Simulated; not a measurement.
Wanted: the native input for a run.

| Quantity | Value |
| --- | --- |
| Task | relaxation of cell and atoms |
| Functional | BLYP |
| Potentials or basis | built-in PAW |
| Cutoff | 420 eV (not typed: the program's choice for these potentials) |
| k mesh | 5 × 5 × 2 |
| Occupations | fermi-dirac, width 0.05 eV |
| Spin | no spin polarisation |

The system is Ge2Sb2Te5.

```
Te Sb Ge
1.0
     4.29406    0.00000    0.00000
    -2.14703    3.71877    0.00000
     0.00000    0.00000   17.10135
Te Sb Ge
5 2 2
Direct
  0.66667 0.33333 0.41989
  0.33333 0.66667 0.58011
  0.33333 0.66667 0.20154
  0.66667 0.33333 0.79846
  0.00000 0.00000 0.00000
  0.00000 0.00000 0.32007
  0.00000 0.00000 0.67993
  0.66667 0.33333 0.10290
  0.33333 0.66667 0.89711
```

The cell comes from a database or a generator and needn't be the stable form of this composition.

These files were run (other wordings do the same):

input.yaml

```yaml
crystal:
  lattice:
    - [4.2940644248, 0.0, 0.0]
    - [-2.1470322124, 3.7187688774, 0.0]
    - [0.0, 0.0, 17.101346]
  atoms:
    - { symbol: Te, position: [0.6666666667, 0.3333333333, 0.419892] }
    - { symbol: Te, position: [0.3333333333, 0.6666666667, 0.580108] }
    - { symbol: Te, position: [0.3333333333, 0.6666666667, 0.201542] }
    - { symbol: Te, position: [0.6666666667, 0.3333333333, 0.798458] }
    - { symbol: Te, position: [0.0, 0.0, 0.0] }
    - { symbol: Sb, position: [0.0, 0.0, 0.320068] }
    - { symbol: Sb, position: [0.0, 0.0, 0.679932] }
    - { symbol: Ge, position: [0.6666666667, 0.3333333333, 0.102895] }
    - { symbol: Ge, position: [0.3333333333, 0.6666666667, 0.897105] }
hamiltonian:
  xc: blyp
  pseudopotentials: { kind: paw }
kpoints:
  mp_grid: { grid: [5, 5, 2] }
scf:
  occupations: { method: fermi_dirac, width: 0.05 }
output:
  forces: true
  stress: true
  eigenvalues: true
relax:
  f_tol: 0.01
  max_steps: 40
  cell: { stress_tol: 0.05 }
```

Potentials or basis: built-in PAW.

The run is started by

```sh
$ dft run input.yaml --threads 4 --pin off --max-ram 11264MiB --backend cpu --events-out ev --progress --plain --runs-dir out
```

It gave:

```
Relaxed volume                         : 39.62 Å³/atom
Relaxed cell                           : a = 4.421 Å, b = 4.421 Å, c = 21.064 Å, α = 90.00°, β = 90.00°, γ = 120.00°
Space group after relaxing (to 0.05 Å) : P-3m1 (No. 164)
Energy gained by relaxing              : 57.6 meV/atom
Ionic steps                            : 15
Pressure after relaxing                : 0.0 GPa
Largest force after relaxing           : 0.005 eV/Å
Band gap on the k mesh                 : 0.94 eV, indirect (least direct gap 1.10 eV)
```

Caveat: the volume moved by over 15 %; odd divisions of the mesh miss points on the zone boundary, where band edges often lie, so the gap on the mesh can be too wide; the plane-wave basis is chosen anew once the cell has moved, so the energies of steps on either side of that aren't comparable; spin-orbit coupling is left out, which moves the levels of the heavy elements; the PAW data sets come from PBE, with cores solved anew for the run's functional, which leaves a small shift of forces and pressure.

Run time: 90 s on 4 threads of Intel(R) Xeon(R) Platinum 8259CL CPU @ 2.50GHz (Skylake/Cascade Lake), with other jobs on the host, peak memory 1.3 GiB.
